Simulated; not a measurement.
# C2H9BClNSi: single points with varied inputs

Aim: run C2H9BClNSi under a spread of inputs, and see what each costs and gives.

Program: an electronic-structure code, Gaussian basis. Level of theory: the settings change from run to run. These are calculated values, not measurements.

## (1) The geometry

An earlier PBE0-D4 in a triple-zeta def2 set relaxation fixed the geometry.

SMILES `BN(CC)[SiH2]Cl`, 15 atoms, charge 0, spin multiplicity 1.

Atoms are counted from 1 here; the program's logs count them from 0.

Bond lengths: B1–N2 1.400 Å, B1–H7 1.196 Å, B1–H8 1.199 Å, N2–C3 1.470 Å, N2–Si5 1.732 Å, C3–C4 1.516 Å, C3–H9 1.096 Å, C3–H10 1.093 Å, C4–H11 1.092 Å, C4–H12 1.093 Å, C4–H13 1.091 Å, Si5–Cl6 2.061 Å, Si5–H14 1.474 Å, Si5–H15 1.481 Å. Angles: N2–B1–H7 119.4°, N2–B1–H8 119.2°, H7–B1–H8 121.4°, B1–N2–C3 120.8°, B1–N2–Si5 121.2°, C3–N2–Si5 118.0°, N2–C3–C4 112.5°, N2–C3–H9 109.1°, N2–C3–H10 108.2°, C4–C3–H9 109.9°, C4–C3–H10 110.1°, H9–C3–H10 106.8°, C3–C4–H11 110.3°, C3–C4–H12 110.4°, C3–C4–H13 111.1°, H11–C4–H12 108.2°, H11–C4–H13 108.3°, H12–C4–H13 108.4° and more.

## (2) B97M-V/x2c-TZVPPall

in.yaml reads:

```yaml
crystal:
  periodic: [false, false, false]
  atoms:
    - {symbol: B, position_ang: [-1.142745, -1.301609, -0.659483]}
    - {symbol: N, position_ang: [-0.594277, -0.091648, -0.216727]}
    - {symbol: C, position_ang: [0.108782, -0.010414, 1.071875]}
    - {symbol: C, position_ang: [1.541098, -0.498040, 0.982281]}
    - {symbol: Si, position_ang: [-0.748936, 1.357981, -1.152274]}
    - {symbol: Cl, position_ang: [1.087151, 2.028748, -1.804043]}
    - {symbol: H, position_ang: [-1.678690, -1.347354, -1.728209]}
    - {symbol: H, position_ang: [-1.073794, -2.267698, 0.047083]}
    - {symbol: H, position_ang: [0.088214, 1.026033, 1.426879]}
    - {symbol: H, position_ang: [-0.445930, -0.604489, 1.802120]}
    - {symbol: H, position_ang: [1.567361, -1.541942, 0.661864]}
    - {symbol: H, position_ang: [2.028468, -0.427250, 1.957566]}
    - {symbol: H, position_ang: [2.114432, 0.093770, 0.266768]}
    - {symbol: H, position_ang: [-1.591241, 1.091697, -2.332451]}
    - {symbol: H, position_ang: [-1.281592, 2.441514, -0.294051]}
basis:
  gaussian: {orbitals: x2c-TZVPPall}
hamiltonian: {xc: {name: B97M-V}}
output: {forces: true}
```

Launch:

```bash
$ dft run in.yaml --threads 4 --pin off --events-out ev --progress --plain --max-ram 11315MiB
```

Output, cut to the lines that bear on the results:

```text
Functional definition: B97M-V
  name "B97M-V"
  cite "Mardirossian & Head-Gordon, J. Chem. Phys. 142, 074111 (2015) doi:10.1063/1.4907719"
  cite "Becke, J. Chem. Phys. 107, 8554 (1997) doi:10.1063/1.475007"
  cite "Vydrov & Van Voorhis, J. Chem. Phys. 133, 244103 (2010) doi:10.1063/1.3521275"
  # Of w^i u^j: cxij and so on, Table III.
[...]
  gx(w, u) = cx00 + cx01*u + cx02*u^2 + (cx10 + cx11*u)*w
  gss(w, u) = css00 + css02*u^2 + css10*w + (css32*w^3 + css42*w^4)*u^2
  gos(w, u) = cos00 + cos01*u + cos03*u^3 + cos10*w + cos32*w^3*u^2
[...]
      + integral(e_c_pw_mod_opposite_spin*gos(b97_w_opposite, b97_u_opposite)) + vv10(b, c)
1815 factors; their error is unknown
[...]
mean field -24843.85153620 eV, -912.9947041881 hartree, gradient 6.5e-5 eV, S^2 0.000000; 0 other end points of the search recorded, 0 dependent functions left out
[...]
reference -24843.85161036 eV, -912.9947069134 hartree; 32, 32 occupied and 302, 302 virtual orbitals, 1815 factors
Total energy: -24843.85161036 eV, -912.9947069134 hartree
Relativity: scalar
Atom 0 at    -1.142745    -1.301609    -0.659483 Å, force     0.009156    -0.030455     0.027415 eV/Å
Atom 1 at    -0.594277    -0.091648    -0.216727 Å, force    -0.095077     0.018849    -0.197366 eV/Å
Atom 2 at     0.108782    -0.010414     1.071875 Å, force     0.018779     0.041829     0.241298 eV/Å
Atom 3 at     1.541098    -0.498040     0.982281 Å, force     0.067879    -0.023576    -0.011304 eV/Å
Atom 4 at    -0.748936     1.357981    -1.152274 Å, force     0.051204     0.028089    -0.019444 eV/Å
Atom 5 at     1.087151     2.028748    -1.804043 Å, force    -0.092964    -0.039889     0.048198 eV/Å
Atom 6 at    -1.678690    -1.347354    -1.728209 Å, force     0.056874    -0.011338     0.116598 eV/Å
Atom 7 at    -1.073794    -2.267698     0.047083 Å, force    -0.006838     0.077472    -0.062721 eV/Å
Atom 8 at     0.088214     1.026033     1.426879 Å, force    -0.001837    -0.184045    -0.064554 eV/Å
Atom 9 at    -0.445930    -0.604489     1.802120 Å, force     0.102582     0.116922    -0.134286 eV/Å
Atom 10 at     1.567361    -1.541942     0.661864 Å, force    -0.002559     0.195247     0.056182 eV/Å
Atom 11 at     2.028468    -0.427250     1.957566 Å, force    -0.088969    -0.018638    -0.198027 eV/Å
Atom 12 at     2.114432     0.093770     0.266768 Å, force    -0.104913    -0.116878     0.132500 eV/Å
Atom 13 at    -1.591241     1.091697    -2.332451 Å, force     0.064922     0.031689     0.122970 eV/Å
Atom 14 at    -1.281592     2.441514    -0.294051 Å, force     0.021761    -0.085278    -0.057458 eV/Å
Dipole moment:    -0.009060     0.035773     0.302690 e Å
```

Wall time 19 s (4 threads of Arm Neoverse V1, shared host); peak memory 0.74 GiB.

Largest force 0.246 eV/Å, dipole 1.46 D.

## (3) revPBE0/ANO-RCC-VTZP

Options: charge -1, multiplicity 2, density fitting with def2-universal-jkfit, the search for lower states set to full.

in.yaml: that of step 2 with these lines changed.

```diff
@@ -19,4 +19,7 @@
 basis:
-  gaussian: {orbitals: x2c-TZVPPall}
-hamiltonian: {xc: {name: B97M-V}}
+  gaussian: {orbitals: ANO-RCC-VTZP, fitting: {mean_field: def2-universal-jkfit}}
+total_charge: -1
+magnetization: {spin_polarized: true, initial_magnetization: 1}
+hamiltonian: {xc: {name: revPBE0}}
+scf: {lower_state_search: full}
 output: {forces: true}
```

Launched as before.

Output, cut to the lines that bear on the results:

```text
Functional definition: revPBE0
  name "revPBE0"
  cite "Zhang & Yang, Phys. Rev. Lett. 80, 890 (1998) doi:10.1103/PhysRevLett.80.890"
  cite "Adamo & Barone, J. Chem. Phys. 110, 6158 (1999) doi:10.1063/1.478522"
  cite "Perdew, Burke & Ernzerhof, Phys. Rev. Lett. 77, 3865 (1996) doi:10.1103/PhysRevLett.77.3865"
[...]
720 factors; integrals over basis functions are off by at most 9.2e-1 eV
[...]
mean field -24843.81479622 eV, -912.9933540187 hartree, gradient 1.7e-5 eV, S^2 0.751374; 16 other end points of the search recorded, 0 dependent functions left out
[...]
reference -24843.81486026 eV, -912.9933563719 hartree; 33, 32 occupied and 281, 282 virtual orbitals, 720 factors
Total energy: -24843.81486026 eV, -912.9933563719 hartree
Relativity: scalar
Atom 0 at    -1.142745    -1.301609    -0.659483 Å, force    -0.486924    -0.579915    -0.041630 eV/Å
[...]
Atom 5 at     1.087151     2.028748    -1.804043 Å, force     0.457070     0.235377    -0.297686 eV/Å
Atom 6 at    -1.678690    -1.347354    -1.728209 Å, force    -0.028860    -0.047851    -0.144304 eV/Å
Atom 7 at    -1.073794    -2.267698     0.047083 Å, force     0.042947    -0.113834    -0.012976 eV/Å
Atom 8 at     0.088214     1.026033     1.426879 Å, force    -0.006133    -0.012343     0.069704 eV/Å
Atom 9 at    -0.445930    -0.604489     1.802120 Å, force    -0.063832    -0.010795     0.117338 eV/Å
Atom 10 at     1.567361    -1.541942     0.661864 Å, force    -0.023240    -0.010898     0.005691 eV/Å
Atom 11 at     2.028468    -0.427250     1.957566 Å, force     0.003787     0.006218     0.069607 eV/Å
Atom 12 at     2.114432     0.093770     0.266768 Å, force     0.014844    -0.005097     0.020667 eV/Å
Atom 13 at    -1.591241     1.091697    -2.332451 Å, force    -0.024843     0.039838    -0.143289 eV/Å
Atom 14 at    -1.281592     2.441514    -0.294051 Å, force    -0.026767     0.135407    -0.018486 eV/Å
Dipole moment:     0.913128     0.038381    -1.266286 e Å
```

Run time: 1.8 min. Hardware: 4 threads of Arm Neoverse V1, shared host; peak memory 1.7 GiB.

Largest force 0.910 eV/Å, ⟨S²⟩ 0.751.

## (4) HSE06/cc-pVDZ

Set apart from the defaults: multiplicity 3, D4 dispersion.

in.yaml: that of step 3 with these lines changed.

```diff
@@ -19,7 +19,4 @@
 basis:
-  gaussian: {orbitals: ANO-RCC-VTZP, fitting: {mean_field: def2-universal-jkfit}}
-total_charge: -1
-magnetization: {spin_polarized: true, initial_magnetization: 1}
-hamiltonian: {xc: {name: revPBE0}}
-scf: {lower_state_search: full}
-output: {forces: true}
+  gaussian: {orbitals: cc-pVDZ}
+magnetization: {spin_polarized: true, initial_magnetization: 2}
+hamiltonian: {xc: {name: HSE06}, dispersion: d4}
```

The command is unchanged.

Output, cut to the lines that bear on the results:

```text
Functional definition: HSE06
  name "HSE06"
  cite "Heyd, Scuseria & Ernzerhof, J. Chem. Phys. 118, 8207 (2003) doi:10.1063/1.1564060"
  cite "Krukau, Vydrov, Izmaylov & Scuseria, J. Chem. Phys. 125, 224106 (2006) doi:10.1063/1.2404663"
  cite "Heyd & Scuseria, J. Chem. Phys. 120, 7274 (2004) doi:10.1063/1.1668634"
  cite "Ernzerhof & Perdew, J. Chem. Phys. 109, 3313 (1998) doi:10.1063/1.476928"
  cite "Perdew, Burke & Ernzerhof, Phys. Rev. Lett. 77, 3865 (1996) doi:10.1103/PhysRevLett.77.3865"
  parent pbe
[...]
  # The whole range is PBE's own exchange, as in plane waves. The composition of these papers is wPBEh.
[...]
1293 factors; integrals over basis functions are off by at most 1.2e-3 eV
119 factors; integrals over basis functions are off by at most 2.9e-7 eV
[...]
mean field -24770.88782693 eV, -910.3133373289 hartree, gradient 7.0e-6 eV, S^2 2.008433; 5 other end points of the search recorded, 0 dependent functions left out
reference -24770.88787047 eV, -910.3133389288 hartree; 33, 31 occupied and 104, 106 virtual orbitals, 1293 factors
Total energy: -24771.19882453 eV, -910.3247662798 hartree
```

Run time: 18 s. Hardware: 4 threads of Arm Neoverse V1, shared host; peak memory 0.74 GiB.

⟨S²⟩ 2.008.

## (5) B97M-V/def2-TZVPP

This run has the search for lower states set to off.

in.yaml: that of step 4 with these lines changed.

```diff
@@ -19,4 +19,4 @@
 basis:
-  gaussian: {orbitals: cc-pVDZ}
-magnetization: {spin_polarized: true, initial_magnetization: 2}
-hamiltonian: {xc: {name: HSE06}, dispersion: d4}
+  gaussian: {orbitals: def2-TZVPP}
+hamiltonian: {xc: {name: B97M-V}}
+scf: {lower_state_search: off}
```

Same command.

Output, cut to the lines that bear on the results:

```text
Functional definition: B97M-V
  name "B97M-V"
  cite "Mardirossian & Head-Gordon, J. Chem. Phys. 142, 074111 (2015) doi:10.1063/1.4907719"
  cite "Becke, J. Chem. Phys. 107, 8554 (1997) doi:10.1063/1.475007"
  cite "Vydrov & Van Voorhis, J. Chem. Phys. 133, 244103 (2010) doi:10.1063/1.3521275"
  # Of w^i u^j: cxij and so on, Table III.
[...]
  gx(w, u) = cx00 + cx01*u + cx02*u^2 + (cx10 + cx11*u)*w
  gss(w, u) = css00 + css02*u^2 + css10*w + (css32*w^3 + css42*w^4)*u^2
  gos(w, u) = cos00 + cos01*u + cos03*u^3 + cos10*w + cos32*w^3*u^2
[...]
      + integral(e_c_pw_mod_opposite_spin*gos(b97_w_opposite, b97_u_opposite)) + vv10(b, c)
[...]
1797 factors; their error is unknown
[...]
mean field -24787.36979257 eV, -910.9190383941 hartree, gradient 4.0e-6 eV, S^2 0.000000; 0 other end points of the search recorded, 0 dependent functions left out
reference -24787.36986771 eV, -910.9190411556 hartree; 32, 32 occupied and 302, 302 virtual orbitals, 1797 factors
Total energy: -24787.36986771 eV, -910.9190411556 hartree
Checks for a lower state left out: stability, starts, cluster_reference, orbital_swaps, neighbouring_geometries, increment
```

Run time: 8.5 s. Hardware: 4 threads of Arm Neoverse V1, shared host; peak memory 0.74 GiB.

## (6) LC-wPBE/aug-cc-pVTZ

Options: unrestricted orbitals, density fitting with def2-universal-jkfit.

in.yaml: that of step 5 with these lines changed.

```diff
@@ -19,4 +19,5 @@
 basis:
-  gaussian: {orbitals: def2-TZVPP}
-hamiltonian: {xc: {name: B97M-V}}
-scf: {lower_state_search: off}
+  gaussian: {orbitals: aug-cc-pVTZ, fitting: {mean_field: def2-universal-jkfit}}
+magnetization: {spin_polarized: true, initial_magnetization: 0}
+hamiltonian: {xc: {name: LC-wPBE}}
+output: {forces: true}
```

Same command.

Output, cut to the lines that bear on the results:

```text
Functional definition: LC-wPBE
  name "LC-wPBE"
  cite "Vydrov & Scuseria, J. Chem. Phys. 125, 234109 (2006) doi:10.1063/1.2409292"
  cite "Heyd & Scuseria, J. Chem. Phys. 120, 7274 (2004) doi:10.1063/1.1668634"
  cite "Ernzerhof & Perdew, J. Chem. Phys. 109, 3313 (1998) doi:10.1063/1.476928"
  cite "Perdew, Burke & Ernzerhof, Phys. Rev. Lett. 77, 3865 (1996) doi:10.1103/PhysRevLett.77.3865"
  parent pbe
[...]
720 factors; integrals over basis functions are off by at most 1.0e0 eV
720 factors; integrals over basis functions are off by at most 5.2e-3 eV
[...]
mean field -24783.88630164 eV, -910.7910224638 hartree, gradient 4.7e-5 eV, S^2 0.000000; 0 other end points of the search recorded, 0 dependent functions left out
[...]
reference -24783.88630165 eV, -910.7910224642 hartree; 32, 32 occupied and 459, 459 virtual orbitals, 720 factors
[...]
Atom 5 at     1.087151     2.028748    -1.804043 Å, force    -0.005922     0.007902    -0.012141 eV/Å
Atom 6 at    -1.678690    -1.347354    -1.728209 Å, force     0.015316    -0.004150     0.041818 eV/Å
Atom 7 at    -1.073794    -2.267698     0.047083 Å, force    -0.001198     0.038354    -0.033660 eV/Å
Atom 8 at     0.088214     1.026033     1.426879 Å, force     0.002459    -0.074028    -0.021672 eV/Å
Atom 9 at    -0.445930    -0.604489     1.802120 Å, force     0.045292     0.044420    -0.052205 eV/Å
Atom 10 at     1.567361    -1.541942     0.661864 Å, force    -0.005830     0.075035     0.024974 eV/Å
Atom 11 at     2.028468    -0.427250     1.957566 Å, force    -0.034730    -0.006064    -0.073833 eV/Å
Atom 12 at     2.114432     0.093770     0.266768 Å, force    -0.045784    -0.042776     0.053080 eV/Å
Atom 13 at    -1.591241     1.091697    -2.332451 Å, force     0.027977     0.020218     0.016243 eV/Å
Atom 14 at    -1.281592     2.441514    -0.294051 Å, force     0.016805    -0.013643    -0.031740 eV/Å
Dipole moment:    -0.079173     0.014370     0.310774 e Å
```

Wall time 20 s (4 threads of Arm Neoverse V1, shared host); peak memory 2.6 GiB.

Largest force 0.082 eV/Å, dipole 1.54 D, ⟨S²⟩ 0.000.

[end of part 1 of 2]
